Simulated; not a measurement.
# InH₃+ (doublet): one geometry, many settings at distance In1–H3 = 1.815 Å, part 2 of 2

Gaussian basis; the settings change from run to run.

## 8. MRCISD+Q(relaxed)(5,5)/def2-SVP

File in.yaml:

```yaml
crystal:
  periodic: [false, false, false]
  atoms:
    - {symbol: In, position_ang: [0.000000, -0.018696, 0.001802]}
    - {symbol: H, position_ang: [0.000000, 2.333143, -0.067186]}
    - {symbol: H, position_ang: [0.000000, -0.155214, -1.808056]}
    - {symbol: H, position_ang: [0.000000, -0.048242, 1.669924]}
basis:
  gaussian: {orbitals: def2-SVP}
total_charge: 1
magnetization: {spin_polarized: false, initial_magnetization: 1}
correlation: {method: fic_mrcisd_q_relaxed, electrons: outside_noble_gas, active_space: {window: {electrons: 5, orbitals: 5}, states: [{multiplicity: 2, weights: [1, 1, 0.5]}], root: 2}}
```

Started as:

```sh
$ dft run in.yaml --threads 1 --pin off --events-out ev --progress --plain --max-ram 2393MiB
```

Standard output:

```text
Functional definition: HF
  name "HF"
  cite "Fock, Z. Phys. 61, 126 (1930) doi:10.1007/BF01340294"
  parent pbe
  exchange = exact_x
  correlation = 0
874 factors; integrals over basis functions are off by at most 1.7e-7 eV
mean field evaluation 1: about -5185.1083 eV, gradient 8.0e0 eV
mean field evaluation 2: about -5185.1253 eV, gradient 8.1e0 eV
mean field evaluation 4: about -5186.0472 eV, gradient 4.9e-1 eV
mean field evaluation 8: about -5186.0487 eV, gradient 2.6e-2 eV
mean field -5186.04869122 eV, -190.5837741722 hartree, gradient 1.9e-6 eV, S^2 0.750000; 0 other end points of the search recorded, 0 dependent functions left out
reference -5186.04869122 eV, -190.5837741722 hartree; 12, 11 occupied and 29, 30 virtual orbitals, 874 factors
state -5186.41732402 eV, -190.5973211778 hartree
state -5183.14155494 eV, -190.4769388844 hartree
state -5180.73985230 eV, -190.3886779406 hartree
contracted CI cycle   1: correlation -0.00000000 eV, -0.0000000000 hartree, residual 8.47e0 eV
contracted CI cycle   2: correlation -1.32430067 eV, -0.0486671519 hartree, residual 2.06e0 eV
contracted CI cycle   3: correlation -1.41994185 eV, -0.0521819005 hartree, residual 6.93e-1 eV
contracted CI cycle   4: correlation -1.42985529 eV, -0.0525462128 hartree, residual 2.38e-1 eV
contracted CI cycle   5: correlation -1.43125204 eV, -0.0525975422 hartree, residual 8.29e-2 eV
contracted CI cycle   6: correlation -1.43141634 eV, -0.0526035801 hartree, residual 3.78e-2 eV
contracted CI cycle   7: correlation -1.43145308 eV, -0.0526049304 hartree, residual 1.47e-2 eV
contracted CI cycle   8: correlation -1.43145787 eV, -0.0526051064 hartree, residual 5.39e-3 eV
contracted CI cycle   9: correlation -1.43145857 eV, -0.0526051323 hartree, residual 2.47e-3 eV
contracted CI cycle  10: correlation -1.43145871 eV, -0.0526051373 hartree, residual 9.59e-4 eV
state -5186.41732402 eV, -190.5973211778 hartree; corrected -5187.90489556 eV, -190.6519884235 hartree
contracted CI cycle   1: correlation 0.00000000 eV, 0.0000000000 hartree, residual 6.70e0 eV
contracted CI cycle   2: correlation -0.97301267 eV, -0.0357575560 hartree, residual 1.51e0 eV
contracted CI cycle   3: correlation -1.02715463 eV, -0.0377472363 hartree, residual 5.77e-1 eV
contracted CI cycle   4: correlation -1.04396249 eV, -0.0383649139 hartree, residual 1.56e0 eV
contracted CI cycle   5: correlation -1.08701150 eV, -0.0399469358 hartree, residual 3.54e0 eV
contracted CI cycle   6: correlation -1.03764799 eV, -0.0381328602 hartree, residual 3.48e-1 eV
contracted CI cycle   7: correlation -1.04001702 eV, -0.0382199206 hartree, residual 2.55e-1 eV
contracted CI cycle   8: correlation -1.03950583 eV, -0.0382011348 hartree, residual 2.49e-1 eV
contracted CI cycle   9: correlation -1.04101534 eV, -0.0382566080 hartree, residual 2.01e-1 eV
contracted CI cycle  10: correlation -1.04287514 eV, -0.0383249546 hartree, residual 1.54e-1 eV
contracted CI cycle  11: correlation -1.04111053 eV, -0.0382601063 hartree, residual 9.87e-1 eV
contracted CI cycle  12: correlation -1.04202287 eV, -0.0382936343 hartree, residual 3.88e-1 eV
contracted CI cycle  13: correlation -1.04382274 eV, -0.0383597783 hartree, residual 7.83e-2 eV
contracted CI cycle  14: correlation -1.04399522 eV, -0.0383661168 hartree, residual 4.39e-2 eV
contracted CI cycle  15: correlation -1.04404897 eV, -0.0383680918 hartree, residual 2.42e-2 eV
contracted CI cycle  16: correlation -1.04401155 eV, -0.0383667170 hartree, residual 3.49e-2 eV
contracted CI cycle  17: correlation -1.04403193 eV, -0.0383674659 hartree, residual 1.34e-2 eV
contracted CI cycle  18: correlation -1.04403926 eV, -0.0383677350 hartree, residual 7.97e-3 eV
contracted CI cycle  19: correlation -1.04403950 eV, -0.0383677441 hartree, residual 2.03e-2 eV
contracted CI cycle  20: correlation -1.04403919 eV, -0.0383677326 hartree, residual 7.05e-3 eV
contracted CI cycle  21: correlation -1.04404082 eV, -0.0383677924 hartree, residual 3.50e-3 eV
contracted CI cycle  22: correlation -1.04404120 eV, -0.0383678066 hartree, residual 2.97e-3 eV
contracted CI cycle  23: correlation -1.04404080 eV, -0.0383677917 hartree, residual 4.95e-3 eV
contracted CI cycle  24: correlation -1.04404131 eV, -0.0383678103 hartree, residual 2.66e-3 eV
contracted CI cycle  25: correlation -1.04404148 eV, -0.0383678165 hartree, residual 1.30e-3 eV
contracted CI cycle  26: correlation -1.04404154 eV, -0.0383678189 hartree, residual 9.88e-4 eV
contracted CI cycle  27: correlation -1.04404154 eV, -0.0383678189 hartree, residual 1.34e-3 eV
contracted CI cycle  28: correlation -1.04404153 eV, -0.0383678185 hartree, residual 5.90e-4 eV
state -5183.14155494 eV, -190.4769388844 hartree; corrected -5184.22133844 eV, -190.5166201963 hartree
contracted CI cycle   1: correlation 0.00000000 eV, 0.0000000000 hartree, residual 6.98e0 eV
contracted CI cycle   2: correlation -1.05852146 eV, -0.0388999460 hartree, residual 1.69e0 eV
contracted CI cycle   3: correlation -1.12250160 eV, -0.0412511729 hartree, residual 7.94e-1 eV
contracted CI cycle   4: correlation -1.15401295 eV, -0.0424091936 hartree, residual 1.24e0 eV
contracted CI cycle   5: correlation -1.16161622 eV, -0.0426886088 hartree, residual 1.11e0 eV
contracted CI cycle   6: correlation -1.15777131 eV, -0.0425473110 hartree, residual 8.06e-1 eV
contracted CI cycle   7: correlation -1.12497009 eV, -0.0413418883 hartree, residual 9.44e-1 eV
contracted CI cycle   8: correlation -1.13845466 eV, -0.0418374372 hartree, residual 2.95e-1 eV
contracted CI cycle   9: correlation -1.14154912 eV, -0.0419511565 hartree, residual 1.80e-1 eV
contracted CI cycle  10: correlation -1.14261686 eV, -0.0419903950 hartree, residual 2.27e-1 eV
contracted CI cycle  11: correlation -1.13971363 eV, -0.0418837033 hartree, residual 4.44e-1 eV
contracted CI cycle  12: correlation -1.13925953 eV, -0.0418670155 hartree, residual 4.00e-1 eV
contracted CI cycle  13: correlation -1.13984112 eV, -0.0418883887 hartree, residual 4.49e-1 eV
contracted CI cycle  14: correlation -1.14353735 eV, -0.0420242225 hartree, residual 1.59e-1 eV
contracted CI cycle  15: correlation -1.14448408 eV, -0.0420590144 hartree, residual 1.66e-1 eV
contracted CI cycle  16: correlation -1.14580802 eV, -0.0421076679 hartree, residual 1.96e-1 eV
contracted CI cycle  17: correlation -1.14280157 eV, -0.0419971830 hartree, residual 4.88e-1 eV
contracted CI cycle  18: correlation -1.14479416 eV, -0.0420704093 hartree, residual 1.57e-1 eV
contracted CI cycle  19: correlation -1.14462417 eV, -0.0420641624 hartree, residual 2.18e-1 eV
contracted CI cycle  20: correlation -1.14595735 eV, -0.0421131559 hartree, residual 2.43e-1 eV
contracted CI cycle  21: correlation -1.14758245 eV, -0.0421728772 hartree, residual 1.75e-1 eV
contracted CI cycle  22: correlation -1.15044324 eV, -0.0422780092 hartree, residual 3.98e-1 eV
contracted CI cycle  23: correlation -1.14403036 eV, -0.0420423401 hartree, residual 4.31e-1 eV
contracted CI cycle  24: correlation -1.14968625 eV, -0.0422501904 hartree, residual 3.10e-1 eV
contracted CI cycle  25: correlation -1.15045888 eV, -0.0422785842 hartree, residual 3.39e-1 eV
contracted CI cycle  26: correlation -1.14943166 eV, -0.0422408344 hartree, residual 4.14e-1 eV
contracted CI cycle  27: correlation -1.15375301 eV, -0.0423996411 hartree, residual 4.27e-1 eV
contracted CI cycle  28: correlation -1.15883256 eV, -0.0425863110 hartree, residual 3.16e-1 eV
contracted CI cycle  29: correlation -1.14954758 eV, -0.0422450945 hartree, residual 6.70e-1 eV
contracted CI cycle  30: correlation -1.15709502 eV, -0.0425224578 hartree, residual 2.53e-1 eV
contracted CI cycle  31: correlation -1.15868327 eV, -0.0425808250 hartree, residual 1.54e-1 eV
contracted CI cycle  32: correlation -1.15867700 eV, -0.0425805942 hartree, residual 1.72e-1 eV
contracted CI cycle  33: correlation -1.15868403 eV, -0.0425808528 hartree, residual 1.89e-1 eV
contracted CI cycle  34: correlation -1.15991409 eV, -0.0426260566 hartree, residual 1.40e-1 eV
contracted CI cycle  35: correlation -1.14674144 eV, -0.0421419705 hartree, residual 2.26e0 eV
contracted CI cycle  36: correlation -1.15965858 eV, -0.0426166667 hartree, residual 1.02e-1 eV
contracted CI cycle  37: correlation -1.15995018 eV, -0.0426273829 hartree, residual 7.86e-2 eV
contracted CI cycle  38: correlation -1.16005027 eV, -0.0426310612 hartree, residual 5.30e-2 eV
contracted CI cycle  39: correlation -1.16001300 eV, -0.0426296913 hartree, residual 3.61e-2 eV
contracted CI cycle  40: correlation -1.16003824 eV, -0.0426306190 hartree, residual 3.88e-2 eV
contracted CI cycle  41: correlation -1.15902918 eV, -0.0425935366 hartree, residual 6.53e-1 eV
contracted CI cycle  42: correlation -1.16002906 eV, -0.0426302815 hartree, residual 2.80e-2 eV
contracted CI cycle  43: correlation -1.16005007 eV, -0.0426310537 hartree, residual 1.46e-2 eV
contracted CI cycle  44: correlation -1.16005611 eV, -0.0426312758 hartree, residual 1.41e-2 eV
contracted CI cycle  45: correlation -1.16006306 eV, -0.0426315310 hartree, residual 1.59e-2 eV
contracted CI cycle  46: correlation -1.16006153 eV, -0.0426314749 hartree, residual 1.09e-2 eV
contracted CI cycle  47: correlation -1.16006734 eV, -0.0426316885 hartree, residual 3.00e-2 eV
contracted CI cycle  48: correlation -1.16005801 eV, -0.0426313457 hartree, residual 7.03e-3 eV
contracted CI cycle  49: correlation -1.16005960 eV, -0.0426314041 hartree, residual 4.20e-3 eV
contracted CI cycle  50: correlation -1.16006014 eV, -0.0426314237 hartree, residual 3.20e-3 eV
contracted CI cycle  51: correlation -1.16006045 eV, -0.0426314353 hartree, residual 2.85e-3 eV
contracted CI cycle  52: correlation -1.16006775 eV, -0.0426317034 hartree, residual 6.30e-2 eV
contracted CI cycle  53: correlation -1.16006705 eV, -0.0426316779 hartree, residual 5.96e-2 eV
contracted CI cycle  54: correlation -1.16005983 eV, -0.0426314124 hartree, residual 9.75e-3 eV
contracted CI cycle  55: correlation -1.16006047 eV, -0.0426314361 hartree, residual 1.54e-3 eV
contracted CI cycle  56: correlation -1.16006056 eV, -0.0426314392 hartree, residual 1.42e-3 eV
contracted CI cycle  57: correlation -1.16006063 eV, -0.0426314418 hartree, residual 1.15e-3 eV
contracted CI cycle  58: correlation -1.16006079 eV, -0.0426314477 hartree, residual 3.49e-3 eV
contracted CI cycle  59: correlation -1.16006056 eV, -0.0426314392 hartree, residual 1.95e-3 eV
contracted CI cycle  60: correlation -1.16006049 eV, -0.0426314367 hartree, residual 3.74e-3 eV
contracted CI cycle  61: correlation -1.16006063 eV, -0.0426314420 hartree, residual 1.77e-3 eV
contracted CI cycle  62: correlation -1.16006069 eV, -0.0426314440 hartree, residual 8.98e-4 eV
contracted CI cycle  63: correlation -1.16006071 eV, -0.0426314449 hartree, residual 7.97e-4 eV
contracted CI cycle  64: correlation -1.16006078 eV, -0.0426314472 hartree, residual 1.57e-3 eV
contracted CI cycle  65: correlation -1.16006067 eV, -0.0426314432 hartree, residual 1.73e-3 eV
contracted CI cycle  66: correlation -1.16006073 eV, -0.0426314455 hartree, residual 1.15e-3 eV
contracted CI cycle  67: correlation -1.16006065 eV, -0.0426314424 hartree, residual 2.59e-3 eV
contracted CI cycle  68: correlation -1.16006076 eV, -0.0426314465 hartree, residual 2.20e-3 eV
contracted CI cycle  69: correlation -1.16006085 eV, -0.0426314501 hartree, residual 1.17e-3 eV
contracted CI cycle  70: correlation -1.16006093 eV, -0.0426314527 hartree, residual 1.17e-3 eV
contracted CI cycle  71: correlation -1.16006111 eV, -0.0426314593 hartree, residual 3.62e-3 eV
contracted CI cycle  72: correlation -1.16006092 eV, -0.0426314524 hartree, residual 1.09e-3 eV
contracted CI cycle  73: correlation -1.16006093 eV, -0.0426314529 hartree, residual 6.90e-4 eV
contracted CI cycle  74: correlation -1.16006089 eV, -0.0426314513 hartree, residual 3.49e-3 eV
contracted CI cycle  75: correlation -1.16006092 eV, -0.0426314527 hartree, residual 1.97e-3 eV
contracted CI cycle  76: correlation -1.16006095 eV, -0.0426314536 hartree, residual 3.16e-4 eV
state -5180.73985230 eV, -190.3886779406 hartree; corrected -5181.96124576 eV, -190.4335633223 hartree
Total energy: -5181.96124576 eV, -190.4335633223 hartree
```

It took 3.7 s on 1 thread of Intel Xeon 6975P-C, shared host.

From the report: 100 determinants; active occupations (of the averaged states) 1.80, 1.52, 1.44, 0.13, 0.11.

## 9. BCCD(T) on ROHF/def2-SVP

Edit in.yaml of step 8 so:

```diff
@@ -11,2 +11,4 @@
 magnetization: {spin_polarized: false, initial_magnetization: 1}
-correlation: {method: fic_mrcisd_q_relaxed, electrons: outside_noble_gas, active_space: {window: {electrons: 5, orbitals: 5}, states: [{multiplicity: 2, weights: [1, 1, 0.5]}], root: 2}}
+hamiltonian: {pseudopotentials: {relativity: none}}
+correlation: {method: bccd_t, electrons: all}
+scf: {lower_state_search: off}
```

The command is unchanged.

Standard output, shortened:

```text
Functional definition: HF
  name "HF"
  cite "Fock, Z. Phys. 61, 126 (1930) doi:10.1007/BF01340294"
  parent pbe
[...]
492 factors; integrals over basis functions are off by at most 6.8e-4 eV
[...]
mean field -5186.04861886 eV, -190.5837715132 hartree, gradient 1.4e-6 eV, S^2 0.750000; 0 other end points of the search recorded, 0 dependent functions left out
reference -5186.04861886 eV, -190.5837715132 hartree; 12, 11 occupied and 29, 30 virtual orbitals, 492 factors
second order -2.47126911 eV of doubles, -0.00580286 eV of singles
cycle   1  -2.78152565 eV  change   -3.0e-1 eV  update   5.9e-2
[...]
cycle  10  -2.97907064 eV  change   -9.1e-6 eV  update   2.6e-5
perturbative correction -0.08377176 eV, -0.0030785555 hartree
Total energy: -5189.11146126 eV, -190.6963288953 hartree
Checks for a lower state left out: stability, starts, cluster_reference, orbital_swaps, neighbouring_geometries, increment
```

Wall time 2 s (1 thread of Intel Xeon 6975P-C, shared host).

From the report: correlation -3.0628 eV; largest double amplitude 0.08.

## 10. CCSD(T)/def2-SVP

Edit in.yaml of step 9 so:

```diff
@@ -11,4 +11,4 @@
 magnetization: {spin_polarized: false, initial_magnetization: 1}
-hamiltonian: {pseudopotentials: {relativity: none}}
-correlation: {method: bccd_t, electrons: all}
-scf: {lower_state_search: off}
+hamiltonian: {xc: {name: r2SCAN}}
+correlation: {method: ccsd_t, electrons: valence}
+accuracy: high
```

Same command.

Standard output, shortened:

```text
Functional definition: r2SCAN
  name "r2SCAN"
  cite "Furness, Kaplan, Ning, Perdew & Sun, J. Phys. Chem. Lett. 11, 8208 (2020) doi:10.1021/acs.jpclett.0c02405"
  cite "Furness, Kaplan, Ning, Perdew & Sun, J. Phys. Chem. Lett. 11, 9248 (2020) doi:10.1021/acs.jpclett.0c03077"
  parent r2scan
[...]
965 factors; integrals over basis functions are off by at most 2.8e-9 eV
[...]
mean field -5213.45317000 eV, -191.5908701919 hartree, gradient 6.1e-8 eV, S^2 0.750000; 0 other end points of the search recorded, 0 dependent functions left out
[...]
4 core orbitals not correlated: weight in the atoms' cores, before any rotation towards them, 1.000 or more for the frozen orbitals, at most 0.000 for the correlated occupied ones
reference -5185.56180946 eV, -190.5658815975 hartree; 8, 7 occupied and 29, 30 virtual orbitals, 965 factors
second order -2.31370559 eV of doubles, -0.34461262 eV of singles
cycle   1  -2.87722388 eV  change   -2.2e-1 eV  update   5.6e-2
[...]
cycle  25  -3.04379538 eV  change  -1.7e-10 eV  update   1.0e-9
perturbative correction -0.07418580 eV, -0.0027262778 hartree
Total energy: -5188.67979063 eV, -190.6804652922 hartree
```

Run time: 5.5 s. Hardware: 1 thread of Intel Xeon 6975P-C, shared host; peak memory 0.26 GiB.

From the report: correlation -3.1180 eV; T1 0.024; largest double amplitude 0.07. The orbitals are Kohn-Sham ones, so correlation energy and T1 don't compare with those on Hartree-Fock orbitals.

## 11. The runs in one table

Where basis and cores are those of an earlier FCI/def2-SVP run (-5187.8650 eV), and the state is the same kind, the miss against it is given. † marks a result that the program doubts.

```csv
level,correlated,functions,energy (eV),from FCI (meV),time
"MRCISD+Q(1,6)/def2-SVP †",outside noble gas,41,-5187.8902,-25.2,1.9 s
MP2 on UHF/def2-SVP,outside noble gas,41,-5187.3658,499.2,0.27 s
"MRCISD+Q(3,7)/def2-SVP",outside noble gas,41,-5187.8782,-13.2,2.4 s
BCCD on UHF/def2-SVP,outside noble gas,41,-5187.8341,30.9,0.75 s
HF/def2-SVP (relativity set),,41,-5186.0491,,0.87 s
"CASCI(5,5)/def2-SVP (relativity set)",,41,-5186.1743,,0.3 s
"MRCISD+Q(relaxed)(5,5)/def2-SVP (excited root 2 of an average)",outside noble gas,41,-5181.9612,,3.7 s
BCCD(T) on ROHF/def2-SVP,all,41,-5189.1115,,2 s
CCSD(T)/def2-SVP (on r2SCAN orbitals),valence,41,-5188.6798,,5.5 s
```

## 12. Results

What follows sums up all 2 parts.

| quantity | value |
| --- | --- |
| runs | 9 |
| quickest | MP2 on UHF/def2-SVP, 0.27 s |
| slowest | CCSD(T)/def2-SVP (on r2SCAN orbitals), 5.5 s |

What this shows: Total energies in different bases, with other cores or another treatment of relativity can't be set against each other. CCSD(T)/def2-SVP (on r2SCAN orbitals) took 20 times as long as MP2 on UHF/def2-SVP; the jobs differ in more than the method. Among the correlated runs with a miss given, it spans -25 to +499 meV.
